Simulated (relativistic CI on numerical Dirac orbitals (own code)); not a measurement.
**Rf IV (Rf³⁺): levels and lines**

The task is the spectrum of Rf³⁺: levels, purity of their labels, lifetimes and lines; further runs change one setting each.

Program: relativistic CI on numerical Dirac orbitals (own code) version 4. Level of theory: Dirac-Coulomb-Breit CI, KLI orbitals optimised for each configuration, model QED (radiative potential, 1s self-energy scaled to tabulated hydrogen-like ionisation energies), valence Slater integrals scaled by 0.85, P86 correlation energy added to each configuration. These are calculated values, not measurements, unless marked.

### Step 1. Starting point

| Item | Value |
| --- | --- |
| ion | Rf³⁺ (Rf IV) |
| nuclear charge | 104 |
| electrons | 101 |
| isotope | A = 267 |
| first configuration typed | [Rn] 5f14 7s |

The outer shells:

first configuration typed
```
[Rn] core
5f [↑↓][↑↓][↑↓][↑↓][↑↓][↑↓][↑↓]
7s [↑ ]
```

### Step 2. CI with the chosen configurations

Settings of the run:

```ini
atom Rf  Z=104  charge=3  electrons=101
nucleus A=267  rms_radius_fm=5.9532
hamiltonian dirac-coulomb  breit=on  qed=on  c_scale=1
orbitals kli  potential=per-configuration
slater_scale 0.85
correlation p86
mixing on
configurations
  [Rn] 5f14 7s
  [Rn] 5f14 6d
  [Rn] 5f14 7p
  [Rn] 5f14 7d
  [Rn] 5f14 7f
  [Rn] 5f14 8s
  [Rn] 5f14 6f
  [Rn] 5f14 8p
  [Rn] 5f13 6d 7s
  [Rn] 5f13 7s2
  [Rn] 5f14 9s
  [Rn] 5f14 8d
  [Rn] 5f14 9p
  [Rn] 5f14 5g
  [Rn] 5f14 10s
  [Rn] 5f14 9d
  [Rn] 5f13 5g 7s
  [Rn] 5f13 7s 7p
  [Rn] 5f13 7s 7d
  [Rn] 5f13 6f 7s
end
```

Launch:

```console
python run_levels.py task.json out
```

One command runs all members of the session, one after another, from task.json.

Results of the run (chosen fields of its result record, rounded):

```text
{
  "status": "converged",
  "levels [i, E_cm, J2, conf, term, w_term, jj, w_jj, g, tau_s, A_per_gI_MHz, B_per_Q_MHz]": [
    [0, 0, 1, "5f14 7s", "2S", 0.9982, "7s", 0.9982, 2.002, "-", 8.988e+04, "-"],
    [1, 129.3243, 3, "5f14 6d", "2D", 0.9998, "6d3/2", 0.9998, 0.7992, "-", 1561, 1239],
    [2, 7599.2723, 5, "5f14 6d", "2D", 0.9999, "6d5/2", 0.9999, 1.2, 0.2223, 530.4, 1148],
    [3, 49419.086, 1, "5f14 7p", "2P*", 0.9913, "7p1/2", 0.9913, 0.6657, 8.356e-10, 2.442e+04, "-"],
    [4, 71673.3, 3, "5f14 7p", "2P*", 0.9934, "7p3/2", 0.9934, 1.334, 3.6e-10, 1284, 2399],
    [5, 121891.32, 1, "5f14 8s", "2S", 0.9998, "8s", 0.9998, 2.002, 5.755e-10, 3.318e+04, "-"],
    [6, 128152.55, 3, "5f14 7d", "2D", 0.9998, "7d3/2", 0.9998, 0.7995, 3.998e-10, 340.9, 270.5],
    [7, 130774.27, 5, "5f14 7d", "2D", 1, "7d5/2", 1, 1.2, 5.498e-10, 124.5, 269.4],
    [8, 131059.29, 5, "5f13 7s 6d", "4P*", 0.8313, "5f7/2^7 7s 6d3/2", 0.8752, 1.555, 1.905e-05, 2.028e+04, -802.5],
    [9, 135455.88, 3, "5f13 7s 6d", "2P*", 0.4407, "5f7/2^7 7s 6d3/2", 0.9021, 1.348, 1.447e-08, -1.534e+04, -504.7],
    [10, 136337.16, 9, "5f13 7s 6d", "2H*", 0.5982, "5f7/2^7 7s 6d3/2", 0.9708, 0.9406, 425.7, -7302, -982.5],
    [11, 137731.92, 11, "5f13 7s 6d", "4H*", 0.6056, "5f7/2^7 7s 6d3/2", 0.8517, 1.126, 16.67, 7921, -1058],
    [12, 139455.02, 7, "5f13 7s 6d", "4D*", 0.4148, "5f7/2^7 7s 6d3/2", 0.8078, 1.278, 1.087e-09, 1.033e+04, -2508],
    [13, 139817.99, 5, "5f14 6f", "2F*", 0.9888, "6f5/2", 0.9888, 0.8582, 1.524e-10, -53.91, 24.42],
    [14, 140007.8, 7, "5f14 6f", "2F*", 0.851, "6f7/2", 0.851, 1.164, 1.81e-10, 1331, -411],
    [15, 140540.37, 1, "5f14 8p", "2P*", 0.9605, "8p1/2", 0.9605, 0.672, 1.632e-09, 8795, "-"],
    [16, 141215.63, 5, "5f13 7s 6d", "4F*", 0.3068, "5f7/2^7 7s 6d3/2", 0.8507, 1.085, 1.583e-08, -8025, -2206],
    [17, 142368.12, 9, "5f13 7s 6d", "4F*", 0.4759, "5f7/2^7 7s 6d3/2", 0.8525, 1.224, 1.518, 1.088e+04, -2548],
    [18, 142895.22, 7, "5f13 7s 6d", "2G*", 0.4141, "5f7/2^7 7s 6d3/2", 0.8912, 0.9925, 6.729e-08, -5885, -1826],
    [19, 143344.2, 13, "5f13 7s 6d", "4H*", 0.9991, "5f7/2^7 7s 6d5/2", 0.9991, 1.23, 0.3011, 8535, -1174],
    [20, 146098.66, 3, "5f13 7s 6d", "2D*", 0.5974, "5f7/2^7 7s 6d5/2", 0.8675, 0.9988, 8.5e-09, -8629, -431.6],
    [21, 147958.02, 5, "5f13 7s 6d", "2F*", 0.3729, "5f7/2^7 7s 6d5/2", 0.8304, 1.097, 3.01e-07, 6646, -485.1],
    [22, 148600.06, 1, "5f13 7s 6d", "2P*", 0.4131, "5f7/2^7 7s 6d5/2", 0.7192, 1.16, 1.07e-09, -2.711e+04, "-"],
    [23, 148888.35, 3, "5f14 8p", "2P*", 0.7659, "8p3/2", 0.7659, 1.308, 1.311e-09, 2417, 673.2],
    [24, 149578.44, 9, "5f13 7s 6d", "4F*", 0.4249, "5f7/2^7 7s 6d5/2", 0.9577, 1.198, 0.1122, 8310, -642.2],
    "... 61 more rows left out ..."
  ],
  "lines, the strongest and those to the lowest levels [upper, lower, type, S_au, A_per_s, branching]": [
    [2, 1, "M1", 2.386, 4.471, 0.9939],
    [4, 0, "E1", 9.047, 1.687e+09, 0.6073],
    [6, 3, "E1", 8.968, 2.217e+09, 0.8864],
    [7, 4, "E1", 26.09, 1.819e+09, 1],
    [12, 2, "E1", 1.582, 9.188e+08, 0.9984],
    [13, 1, "E1", 6.63, 6.103e+09, 0.9299],
    [14, 2, "E1", 9.381, 5.515e+09, 0.998],
    [47, 0, "E1", 3.016, 8.176e+09, 0.9869],
    [52, 0, "E1", 0.9206, 5.269e+09, 0.9924],
    [53, 0, "E1", 0.7461, 2.143e+09, 0.9925],
    [54, 1, "E1", 1.588, 3.14e+09, 0.8052],
    [55, 2, "E1", 2.451, 3.204e+09, 0.8411],
    [56, 14, "E1", 74.3, 1.083e+09, 0.8509],
    [57, 13, "E1", 66.06, 1.221e+09, 0.9547],
    [60, 0, "E1", 0.7328, 4.592e+09, 0.9067],
    [61, 0, "E1", 0.6672, 2.185e+09, 0.7191],
    [67, 11, "E1", 11.46, 6.06e+08, 0.5359],
    [70, 19, "E1", 13.7, 1.156e+09, 0.7301],
    [74, 25, "E1", 8.474, 7.28e+08, 0.4625],
    [78, 29, "E1", 23.66, 4.776e+09, 0.6965],
    [79, 28, "E1", 9.745, 1.248e+09, 0.1807],
    [79, 29, "E1", 32.62, 4.002e+09, 0.5794],
    [79, 33, "E1", 8.003, 7.931e+08, 0.1148],
    [80, 29, "E1", 11.73, 1.94e+09, 0.283],
    [80, 32, "E1", 5.975, 8.241e+08, 0.1202],
    [80, 33, "E1", 23.79, 3.196e+09, 0.4663],
    [83, 42, "E1", 11.83, 1.146e+09, 0.7271],
    [85, 46, "E1", 7.562, 7.977e+08, 0.5094]
  ],
  "n_levels_all": 233,
  "total_energy [Ha]": -38596.460443,
  "configurations [conf, odd, states, E_av_cm, breit_Ha, qed_Ha, corr_Ha]": [
    ["5f14 7s", 0, 2, 538.574, 59.49, 42.8, -7.592],
    ["5f14 6d", 0, 10, 4631, 59.49, 42.8, -7.605],
    ["5f14 7p", 1, 6, 65090.5, 59.49, 42.8, -7.587],
    ["5f14 7d", 0, 10, 129722, 59.49, 42.8, -7.586],
    ["5f14 7f", 1, 14, 180346, 59.49, 42.8, -7.578],
    ["5f14 8s", 0, 2, 121888, 59.49, 42.8, -7.584],
    ["5f14 6f", 1, 14, 139956, 59.49, 42.8, -7.583],
    ["5f14 8p", 1, 6, 147134, 59.49, 42.8, -7.581],
    ["5f13 7s 6d", 1, 280, 156525, 59.5, 42.8, -7.577],
    ["5f13 7s2", 1, 14, 165872, 59.5, 42.81, -7.568],
    ["5f14 9s", 0, 2, 171258, 59.49, 42.8, -7.58],
    ["5f14 8d", 0, 10, 175992, 59.49, 42.8, -7.579],
    ["5f14 9p", 1, 6, 183945, 59.49, 42.8, -7.578],
    ["5f14 5g", 0, 18, 181601, 59.49, 42.8, -7.568],
    "... 6 more rows left out ..."
  ],
  "radial 5f14 7s [Ha, bohr]": {"<r^1>(7s)": 2.7602, "<r^2>(7s)": 8.4611, "<r^4>(7s)": 101.34},
  "radial 5f14 6d [Ha, bohr]": {"<r^-3>(6d)": 10.518, "<r^1>(6d)": 2.1542, "<r^2>(6d)": 5.2972, "<r^4>(6d)": 44.923, "zeta(6d)": 0.013539},
  "ionisation_energy [eV]": 31.1636
}
```

Run time: 2.7 s. Hardware: 1 thread of Arm Neoverse V2, shared host.

The same levels in spectroscopic notation (° marks odd parity):

```tsv
level	energy (cm⁻¹)	LS purity (%)	jj purity (%)	radiative lifetime (s)
7s 2S1/2	0.0	100	100	-
6d 2D3/2	129.3	100	100	-
6d 2D5/2	7599.3	100	100	0.22
7p 2P°1/2	49419	99	99	8.4e-10
7p 2P°3/2	71673	99	99	3.6e-10
8s 2S1/2	121891	100	100	5.8e-10
7d 2D3/2	128153	100	100	4e-10
7d 2D5/2	130774	100	100	5.5e-10
5f13 7s 6d 4P°5/2	131059	83	88	1.9e-05
5f13 7s 6d [5f7/2^7 7s 6d3/2] J=3/2°	135456	44	90	1.4e-08
5f13 7s 6d [5f7/2^7 7s 6d3/2] J=9/2°	136337	60	97	4.3e+02
5f13 7s 6d [5f7/2^7 7s 6d3/2] J=11/2°	137732	61	85	17
5f13 7s 6d [5f7/2^7 7s 6d3/2] J=7/2°	139455	41	81	1.1e-09
6f 2F°5/2	139818	99	99	1.5e-10
```

Where the configurations lie:

```tsv
configuration	levels among the lowest 60	parity	lowest (cm⁻¹)	highest (cm⁻¹)
7s	1	even	0.0	0.0
6d	2	even	129.3	7599.3
7p	2	odd	49419	71673
8s	1	even	121891	121891
7d	2	even	128153	130774
5f13 7s 6d	39	odd	131059	182597
6f	2	odd	139818	140008
8p	2	odd	140540	148888
5f13 7s2	2	odd	153905	177256
```

The strongest allowed lines among the lowest 86 of 233 levels, ranked by gA:

```tsv
upper	lower	wavelength (nm)	A (1/s)
6f 2F°7/2	6d 2D5/2	75.52	5.52e+09
5f13 7s 7p 2G9/2	5f13 7s2 2F°7/2	118.2	4e+09
6f 2F°5/2	6d 2D3/2	71.59	6.1e+09
5f13 7s 6d 2P°3/2 (iii)	7s 2S1/2	57.17	8.18e+09
5f13 7s 7p 2D5/2 (ii)	5f13 7s2 2F°7/2	118.7	4.78e+09
7f 2F°7/2	6d 2D5/2	57.86	3.2e+09
5f13 7s 7p 2F7/2 (ii)	5f13 7s 6d 2F°7/2 + 5f13 7s2 2F° (ii)	123.5	3.2e+09
7f 2F°5/2	6d 2D3/2	55.48	3.14e+09
5f13 7s 7p 2F7/2 (ii)	5f13 7s2 2F°7/2	115.3	1.94e+09
5f13 7s 7p 4G11/2	5f13 7s 6d 4H°13/2	126.0	1.16e+09
```

### Step 3. Slater integrals scaled by 1

Changes to the settings of step 2:

```diff
@@ -4,3 +4,3 @@
 orbitals kli  potential=per-configuration
-slater_scale 0.85
+slater_scale 1
 correlation p86
```

Results of the run:

```text
{
  "status": "converged",
  "levels [i, E_cm, J2, conf, term, w_term, w_jj]": [
    [0, 0, 1, "5f14 7s", "2S", 0.9982, 0.9982],
    [1, 122.78962, 3, "5f14 6d", "2D", 0.9998, 0.9998],
    [2, 7592.6771, 5, "5f14 6d", "2D", 0.9999, 0.9999],
    [3, 49042.228, 1, "5f14 7p", "2P*", 0.9888, 0.9888],
    [4, 71435.054, 3, "5f14 7p", "2P*", 0.9914, 0.9914],
    [5, 121882.29, 1, "5f14 8s", "2S", 0.9997, 0.9997],
    [6, 128149.16, 3, "5f14 7d", "2D", 0.9998, 0.9998],
    [7, 128918.08, 5, "5f13 7s 6d", "4P*", 0.8499, 0.8579],
    [8, 130770.85, 5, "5f14 7d", "2D", 1, 1],
    [9, 134096.08, 3, "5f13 7s 6d", "2P*", 0.4271, 0.8754],
    [10, 135267.1, 9, "5f13 7s 6d", "2H*", 0.5957, 0.9664],
    [11, 136731.83, 11, "5f13 7s 6d", "4H*", 0.626, 0.8267],
    "... 74 more rows left out ..."
  ],
  "n_levels_all": 233,
  "total_energy [Ha]": -38596.460428,
  "configurations [conf, odd, states, E_av_cm, breit_Ha, qed_Ha, corr_Ha]": [
    ["5f14 7s", 0, 2, 535.281, 59.49, 42.8, -7.592],
    ["5f14 6d", 0, 10, 4627.7, 59.49, 42.8, -7.605],
    ["5f14 7p", 1, 6, 65087.2, 59.49, 42.8, -7.587],
    ["5f14 7d", 0, 10, 129718, 59.49, 42.8, -7.586],
    ["5f14 7f", 1, 14, 180343, 59.49, 42.8, -7.578],
    ["5f14 8s", 0, 2, 121885, 59.49, 42.8, -7.584],
    ["5f14 6f", 1, 14, 139953, 59.49, 42.8, -7.583],
    ["5f14 8p", 1, 6, 147131, 59.49, 42.8, -7.581],
    ["5f13 7s 6d", 1, 280, 156521, 59.5, 42.8, -7.577],
    ["5f13 7s2", 1, 14, 165868, 59.5, 42.81, -7.568],
    ["5f14 9s", 0, 2, 171255, 59.49, 42.8, -7.58],
    ["5f14 8d", 0, 10, 175989, 59.49, 42.8, -7.579],
    ["5f14 9p", 1, 6, 183942, 59.49, 42.8, -7.578],
    ["5f14 5g", 0, 18, 181598, 59.49, 42.8, -7.568],
    "... 6 more rows left out ..."
  ],
  "ionisation_energy [eV]": 31.1636
}
```

Run time: 2.7 s. Hardware: 1 thread of Arm Neoverse V2, shared host.

Shifts of the excitation energies against the main run, counted from its lowest level (cm⁻¹):

```tsv
level	main run	shift
6d 2D3/2	129.3	-6.5
6d 2D5/2	7599.3	-6.6
7p 2P°1/2	49419	-376.9
7p 2P°3/2	71673	-238.2
8s 2S1/2	121891	-9.0
7d 2D3/2	128153	-3.4
7d 2D5/2	130774	-3.4
5f13 7s 6d 4P°5/2	131059	-2141.2
5f13 7s 6d [5f7/2^7 7s 6d3/2] J=3/2°	135456	-1359.8
5f13 7s 6d [5f7/2^7 7s 6d3/2] J=9/2°	136337	-1070.1
5f13 7s 6d [5f7/2^7 7s 6d3/2] J=11/2°	137732	-1000.1
5f13 7s 6d [5f7/2^7 7s 6d3/2] J=7/2°	139455	-528.9
```

[end of part 1 of 2]
